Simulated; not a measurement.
# NiPt: the cost of one run

Program: an electronic-structure code. Level of theory: DFT PBE, scalar-relativistic, plane waves, PAW. These are calculated values, not measurements.

1 further run of the same task is left out (it didn't finish).

**1. Starting point**

Symmetry: P4/mmm, No. 123, tetragonal system. Conventional cell: a = 2.720 Å, b = 2.720 Å, c = 3.626 Å, α = 90.00°, β = 90.00°, γ = 90.00°. Ni (site symmetry 4/mmm) has 8 Pt at 2.64 Å and 4 Ni at 2.72 Å as nearest neighbours. Pt (site symmetry 4/mmm) has 8 Ni at 2.64 Å and 4 Pt at 2.72 Å as nearest neighbours.

As a file:

```cif
data_structure
_symmetry_space_group_name_H-M 'P4/mmm'
_symmetry_Int_Tables_number 123
_cell_length_a 2.7203
_cell_length_b 2.7203
_cell_length_c 3.6262
_cell_angle_alpha 90.000
_cell_angle_beta 90.000
_cell_angle_gamma 90.000
_cell_volume 26.83
loop_
_atom_site_label
_atom_site_type_symbol
_atom_site_symmetry_multiplicity
_atom_site_Wyckoff_symbol
_atom_site_fract_x
_atom_site_fract_y
_atom_site_fract_z
_atom_site_occupancy
Ni1 Ni 1 d 0.50000 0.50000 0.50000 1
Pt1 Pt 1 a 0.00000 0.00000 0.00000 1
```

At a tolerance of 0.05 Å it has space group P4/mmm (No. 123); it has 13.42 Å³/atom, an uncorrected energy of -0.09 eV/atom over the elements.

**2. Bands, states and charges**

The input, input.yaml:

```yaml
crystal:
  lattice:
    - [2.7203431794, 0.0, 0.0]
    - [0.0, 2.7203431794, 0.0]
    - [0.0, 0.0, 3.6261746228]
  atoms:
    - { symbol: Ni, position: [0.5, 0.5, 0.5], spin: 0.85 }
    - { symbol: Pt, position: [0.0, 0.0, 0.0], spin: 0.39 }
basis:
  ecutwfc: 420
kpoints:
  mp_grid: { grid: [20, 20, 16] }
  band_path:
    path:
      - [[0.0, 0.0, 0.0], [0.0, 0.5, 0.0], [0.5, 0.5, 0.0], [0.0, 0.0, 0.0], [0.0, 0.0, 0.5], [0.0, 0.5, 0.5], [0.5, 0.5, 0.5], [0.0, 0.0, 0.5]]
      - [[0.0, 0.5, 0.0], [0.0, 0.5, 0.5]]
      - [[0.5, 0.5, 0.0], [0.5, 0.5, 0.5]]
    npoints: 14
hamiltonian:
  xc: pbe
scf:
  occupations: { method: gaussian, width: 0.1 }
  n_extra_bands: 6
output:
  forces: true
  stress: true
  eigenvalues: true
  populations: true
  dos: { projected: true, de: 0.02, nscf_kmesh: { grid: [24, 24, 20] } }
  bader: true
  write_density: true
  write_potential: true
  elf: true
  volumetric_format: npy
magnetization:
  spin_polarized: true
checkpoint:
  read: start.run
  write: ck
  compress: false
  write_wavefunctions: false
  write_every: 100000
```

On the command line:

```bash
$ dft run input.yaml --threads 1 --pin off --max-ram 2560MiB --backend cpu --events-out ev --progress --plain --runs-dir out
```

**Question.** How long does this run take on 1 thread of Intel Xeon Platinum 8259CL at 2.50GHz (Skylake/Cascade Lake), shared host, and how much memory does it need?

About 1.7 min, with a peak of 0.83 GiB.
